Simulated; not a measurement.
# YbP: response to a displaced atom, part 2 of 2

YbP is deformed so: atom 1 (Yb) moved by (0.017, 0.017, 0.017) Å. What stress and forces result, by LAPW, PAW and all-electron datasets made for the crystal?

DFT PBE; a database cell (COD). «Crystal datasets» are all-electron PAW datasets made for this crystal.

## 5. All-electron PAW on datasets made for the crystal

input.yaml

```yaml
crystal:
  lattice:
    - [0.0, 2.77575, 2.77575]
    - [2.77575, 0.0, 2.77575]
    - [2.77575, 2.77575, 0.0]
  atoms:
    - { symbol: Yb, position: [0.5031200576, 0.5031200576, 0.5031200576] }
    - { symbol: P, position: [0.0, 0.0, 0.0] }
kpoints:
  mp_grid: { grid: [13, 13, 13] }
scf:
  occupations: { method: fermi_dirac, width: 0.03 }
hamiltonian:
  xc: pbe
  pseudopotentials: { kind: all_electron, datasets: crystal }
output:
  forces: true
  stress: true
  eigenvalues: true
  efg: { contact_densities: true }
```

Output:

```text
hamiltonian.pseudopotentials.datasets: crystal makes datasets for this crystal and solves the spheres of its atoms anew in each pass: cutoff 300.0 eV, the density's 1200.0 eV; for an error of 0.50 meV an atom under PBE, 1.0 meV for the cell; an energy difference from a run of another recipe may be off by several times the error for the cell, under r2SCAN by more, where some 0.1 meV an atom stays at smaller errors; P in spheres of 1.376 Å, 5 of its electrons in bands; Yb in spheres of 1.376 Å, 24 of its electrons in bands
Yb: output.efg is read without spin–orbit coupling, which moves field gradients at and beside such atoms by some per cent and up to a factor of two; PAW files take it under magnetization.noncollinear and magnetization.spin_orbit
Engine: dft
Pseudopotentials: kind: all_electron
Pseudopotential: Yb, paw, valence charge 24, recommended cutoff 300 eV (normal), Koelling and Harmon's equation, gaussian nucleus
Pseudopotential: P, paw, valence charge 5, recommended cutoff 300 eV (normal), Koelling and Harmon's equation, gaussian nucleus
Functional definition: PBE
  parameter kappa = 0.804
  parameter beta = 0.06672455060314922
  exchange = pbe_x(kappa = kappa, mu = beta*pi^2/3)
  correlation = pbe_c(beta = beta)
Crystal: 2 atoms, lattice volume = 42.773 Å³
Basis set: ecut = 300 eV, 531 PW (Γ), exchange–correlation on 48×48×48 points (8 copies of the dense FFT grid, shifted against one another)
Bands: 19, of which v1, the nominal top of the filled ones, is band 15 counted from 1 (14 counted from 0)
Symmetry: 6 space group operations
Space group: R3m (ITA 160), of the structure as read, at distance tolerance 3.5e-5 Å
k-points: 231 of 2197 (time reversal used)
Non-local potential: Yb, projectors of the file, l = 0: 2, l = 1: 2, l = 2: 1, l = 3: 2
Non-local potential: P, projectors of the file, l = 0: 1, l = 1: 1
PAW form: soft (Blöchl's): semilocal exchange-correlation on the pseudo side does not see the compensation charge
PAW one-centre angular grid: Yb, 590 points (default); XC on its mesh's 1827 points in the sphere
PAW one-centre angular grid: P, 110 points (default); XC on its mesh's 1991 points in the sphere
Initial density: superposition of atomic densities (neutral atoms: chi_scale 0, normalization atom)
Initial wavefunctions: pseudopotential atomic-orbital guess
Functional: x = pbe(κ = 0.804, μ = 0.2195149727645171), c = pbe(β = 0.06672455060314922)
iter 1 solved again at ethr=1.00e-1 eV; its pass at ethr=1.00e-1 eV (dr2=3.87e1 eV) is discarded
SCF iter   1: F=—  HF=-391860.157070 eV  |F-HF|=—  |Δ(HF+E_count)|=         —  Δρ=3.01e-1  dr2=5.05e1  ethr=1.00e-1  ⟨swp⟩=2.3  Hψ=22517  notcnv=0
preconditioner: auto → Kerker (q_TF=auto, 2.557 Å⁻¹)  [metal: Δε(μ)=0.003 eV  Ē_g=9.705 eV  σ=0.030 eV  W_gap=0.02  n_scr=14 (ndim 8)  ℏωp=29.5 eV  f_vac=0.000  D(μ)=22.50/eV (n_scr^D=644)]
SCF iter   2: F=—  HF=-391885.862420 eV  |F-HF|=—  |Δ(HF+E_count)|=    2.57e1  Δρ=2.05e-1  dr2=1.64e1  ethr=1.00e-1  ⟨swp⟩=3.5  Hψ=12700  notcnv=0  defer=22  recentre
SCF iter   3: F=—  HF=-391859.833880 eV  |F-HF|=—  |Δ(HF+E_count)|=    2.60e1  Δρ=1.14e-1  dr2=5.14e0  ethr=5.66e-2  ⟨swp⟩=3.0  Hψ=11756  notcnv=0  defer=2
SCF iter   4: F=—  HF=-391855.663564 eV  |F-HF|=—  |Δ(HF+E_count)|=    4.17e0  Δρ=7.08e-2  dr2=2.07e0  ethr=1.77e-2  ⟨swp⟩=2.6  Hψ=8944  notcnv=0  defer=3
SCF iter   5: F=—  HF=-391860.442196 eV  |F-HF|=—  |Δ(HF+E_count)|=    4.78e0  Δρ=2.85e-1  dr2=4.30e1  ethr=7.14e-3  ⟨swp⟩=4.0  Hψ=12914  notcnv=0  defer=2  recentre
SCF iter   6: F=—  HF=-391854.572211 eV  |F-HF|=—  |Δ(HF+E_count)|=    5.87e0  Δρ=2.90e-2  dr2=6.41e-1  ethr=7.14e-3  ⟨swp⟩=3.3  Hψ=12505  notcnv=0  defer=6
iter 7 solved again at ethr=1.32e-4 eV; its pass at ethr=2.21e-3 eV (dr2=3.83e-2 eV) is discarded
SCF iter   7: F=—  HF=-391854.485253 eV  |F-HF|=—  |Δ(HF+E_count)|=   8.70e-2  Δρ=8.80e-3  dr2=3.63e-2  ethr=1.32e-4  ⟨swp⟩=3.4  Hψ=19745  notcnv=0  defer=135
SCF iter   8: F=—  HF=-391854.512338 eV  |F-HF|=—  |Δ(HF+E_count)|=   2.71e-2  Δρ=6.70e-3  dr2=3.85e-2  ethr=1.25e-4  ⟨swp⟩=2.4  Hψ=8886  notcnv=0  defer=67
SCF iter   9: F=—  HF=-391854.505976 eV  |F-HF|=—  |Δ(HF+E_count)|=   6.36e-3  Δρ=2.14e-3  dr2=2.14e-3  ethr=1.25e-4  ⟨swp⟩=2.5  Hψ=8883  notcnv=0  defer=64
SCF iter  10: F=—  HF=-391854.507668 eV  |F-HF|=—  |Δ(HF+E_count)|=   1.69e-3  Δρ=3.53e-3  dr2=6.50e-3  ethr=7.37e-6  ⟨swp⟩=3.3  Hψ=11675  notcnv=0  defer=51
SCF iter  11: F=—  HF=-391854.507294 eV  |F-HF|=—  |Δ(HF+E_count)|=   3.74e-4  Δρ=2.35e-3  dr2=3.58e-3  ethr=7.37e-6  ⟨swp⟩=3.2  Hψ=10279  notcnv=0  defer=23
SCF iter  12: F=—  HF=-391854.506903 eV  |F-HF|=—  |Δ(HF+E_count)|=   3.91e-4  Δρ=1.32e-3  dr2=1.17e-3  ethr=7.37e-6  ⟨swp⟩=2.2  Hψ=7890  notcnv=0  defer=34
SCF iter  13: F=—  HF=-391854.506706 eV  |F-HF|=—  |Δ(HF+E_count)|=   1.97e-4  Δρ=6.51e-5  dr2=1.16e-6  ethr=4.02e-6  ⟨swp⟩=2.1  Hψ=7862  notcnv=0  defer=33
SCF iter  14: F=—  HF=-391854.506714 eV  |F-HF|=—  |Δ(HF+E_count)|=   7.59e-6  Δρ=2.59e-5  dr2=2.25e-7  ethr=4.00e-9  ⟨swp⟩=4.1  Hψ=13576  notcnv=0  defer=14
SCF iter  15: F=—  HF=-391854.506714 eV  |F-HF|=—  |Δ(HF+E_count)|=   2.54e-7  Δρ=5.56e-5  dr2=1.86e-6  ethr=7.77e-10  ⟨swp⟩=3.2  Hψ=10395  notcnv=0  defer=18
SCF iter  16: F=—  HF=-391854.506714 eV  |F-HF|=—  |Δ(HF+E_count)|=   1.85e-7  Δρ=2.85e-5  dr2=4.05e-7  ethr=7.77e-10  ⟨swp⟩=3.1  Hψ=11012  notcnv=0  defer=16
SCF iter  17: F=-391854.506714 eV  HF=-391854.506714 eV  |F-HF|=2.97e-9  |Δ(HF+E_count)|=   5.43e-8  Δρ=3.04e-6  dr2=3.96e-9  ethr=7.77e-10  ⟨swp⟩=2.0  Hψ=7831  notcnv=0  defer=9
SCF 1 converged in 17 iterations: F = -391854.506714 eV  dr2 = 3.96e-9
  Residual-converged pass: ⟨swp⟩=4.0  Hψ=11458  notcnv=0  max |occ|·‖R‖ = 5.3e-6 eV (tolerance 5.3e-6 eV)  dr2=3.44e-9  dr2_onsite=5.19e-9  max |Δocc| = 9.6e-11
SCF converged after 17 iterations
Free energy (F): -391854.506714 eV
Harris-Foulkes:  -391854.506714 eV  (|F-HF|=2.97e-9)
Internal energy: -391854.496804 eV  (E = F + TS)
E sigma→0 (E₀):  -391854.501759 eV
Entropy (-TS):   -0.009910 eV (-4.955 meV/atom)
Past the cutoff: the bands carry plane waves up to 1.75 times it, of which those up to 1.5 times it add -0.000514 eV an atom, each by itself; the spheres take 0.000148 eV an atom off the energy for waves past 1.75 times it
By the cutoff:   a pressure is off by up to 0.005 GPa (1.2 times the spheres' own share and the shells' term, over an atom's volume, and 0.004 GPa: a bound that held against runs at twice the plane waves)
Past the cutoffs: a stress includes 0.0018 GPa for waves and charges beyond them, in addition to the slope of what the spheres take
In the spheres:  the bands' charges fall short by 1.7e-7 e at most (sound up to 1e-3)
Fermi energy:    12.863109 eV
--- Per-component energies (eV) ---
  The terms above E_closure are by the made datasets' own strengths, without shells solved beside the bands.
--- Forces (eV/Å), atoms counted from 1 ---
  atom   1  Yb    -0.10406509    -0.10406509    -0.10406509
  atom   2  P      0.10406422     0.10406422     0.10406422
  max |Σ_I F_I| component: 8.65e-7 eV/Å
--- Stress (GPa, compression-positive) ---
        2.415654      -0.011663      -0.011663
       -0.011663       2.415654      -0.011663
       -0.011663      -0.011663       2.415654
  P = ⅓ Tr σ = 2.4157 GPa (24.157 kbar)
--- PAW observables at the nuclei: V_zz in 10²¹ V/m², potentials from the cell's mean, atoms counted from 1 ---
  atom   1  Yb V_zz =    +0.029281   η = 0.0000   by run symmetry: allowed
            electrostatic potential = -13559.839219 V   contact ρ = 6426350.704733 e/Å³
  atom   2  P  V_zz =    +0.009608   η = 0.0000   by run symmetry: allowed
            electrostatic potential = -1499.786061 V   contact ρ = 16033.406024 e/Å³
--- Band table (eV; the first three rows and the last of 231) ---
  k-point 0: bands = ["-38.0522", "-10.1735", "-10.1735", "-10.1734", "2.5322", "12.0851", "12.0851", "12.0851", "12.4967", "12.5433", "12.5435", "12.5435", "14.3196", "14.3231", "14.3231", "15.7046", "15.7046"]
  k-point 1: bands = ["-38.0517", "-10.1884", "-10.1749", "-10.1748", "2.6155", "12.0119", "12.0746", "12.0750", "12.4978", "12.5375", "12.5377", "12.5436", "13.8000", "14.0101", "14.0184", "15.8614", "15.8667"]
  k-point 2: bands = ["-38.0505", "-10.2293", "-10.1789", "-10.1787", "2.8563", "11.6837", "12.0379", "12.0384", "12.4997", "12.5228", "12.5230", "12.5441", "13.0553", "13.4578", "13.4620", "16.1315", "16.2288"]
  k-point 230: bands = ["-38.0443", "-10.4169", "-10.2078", "-10.2002", "4.4313", "8.8765", "11.5001", "11.5587", "12.4315", "12.4514", "12.4543", "12.4851", "12.4894", "12.5532", "12.5708", "17.7499", "18.7643"]
```

Run time: 76 s. Hardware: 1 thread, shared host.

Result: pressure 2.42 GPa; no gap; largest force 0.180 eV/Å; Vzz Yb1 0.03 (η = 0.00), P2 0.01 (η = 0.00) (10²¹ V/m²).

## 6. Stress and forces compared

Stress (GPa, compression positive):

| method | xx | yy | zz | yz | xz | xy |
| --- | --- | --- | --- | --- | --- | --- |
| LAPW | 2.42 | 2.42 | 2.42 | -0.01 | -0.01 | -0.01 |
| PAW | 2.42 | 2.42 | 2.42 | -0.01 | -0.01 | -0.01 |
| crystal datasets | 2.42 | 2.42 | 2.42 | -0.01 | -0.01 | -0.01 |

Forces (eV/Å):

| atom | LAPW x | LAPW y | LAPW z | PAW x | PAW y | PAW z | crystal datasets x | crystal datasets y | crystal datasets z |
| --- | --- | --- | --- | --- | --- | --- | --- | --- | --- |
| Yb1 | -0.104 | -0.104 | -0.104 | -0.104 | -0.104 | -0.104 | -0.104 | -0.104 | -0.104 |
| P2 | 0.104 | 0.104 | 0.104 | 0.104 | 0.104 | 0.104 | 0.104 | 0.104 | 0.104 |

| method | pressure (GPa) | largest force (eV/Å) | Vzz Yb1 (10²¹ V/m²) | Vzz P2 (10²¹ V/m²) | SCF cycles, all passes | time |
| --- | --- | --- | --- | --- | --- | --- |
| LAPW | 2.42 | 0.180 | – | – | 16 | 3 min |
| PAW | 2.42 | 0.180 | 0.03 | 0.01 | 9 | 22 s |
| crystal datasets | 2.42 | 0.180 | 0.03 | 0.01 | 17 | 76 s |

## 7. Outcome

This closing draws on all 2 parts.

```
                                 quantity                                           value
                                 pressure  LAPW 2.42, PAW 2.42, crystal datasets 2.42 GPa
largest shear or deviatoric stress (LAPW)                                        0.01 GPa
              force on Yb1 along the move                                     -0.180 eV/Å
```

What this shows: The force on Yb1 points against the move, a stiffness of 6.01 eV/Å² with all periodic images moving together. No run of the undeformed cell stands beside it, so the pressure holds what the given cell had before the change. PAW: stress within 0.01 GPa of LAPW, forces within 1 meV/Å. Crystal datasets: stress within 0.01 GPa of LAPW, forces within 1 meV/Å. No U acts on the open f shell, so these are results of the method and may differ from the real material's. Spin-orbit coupling is left out, though the cell holds Yb; in elements this heavy it can shift bands and gaps by tenths of an eV.
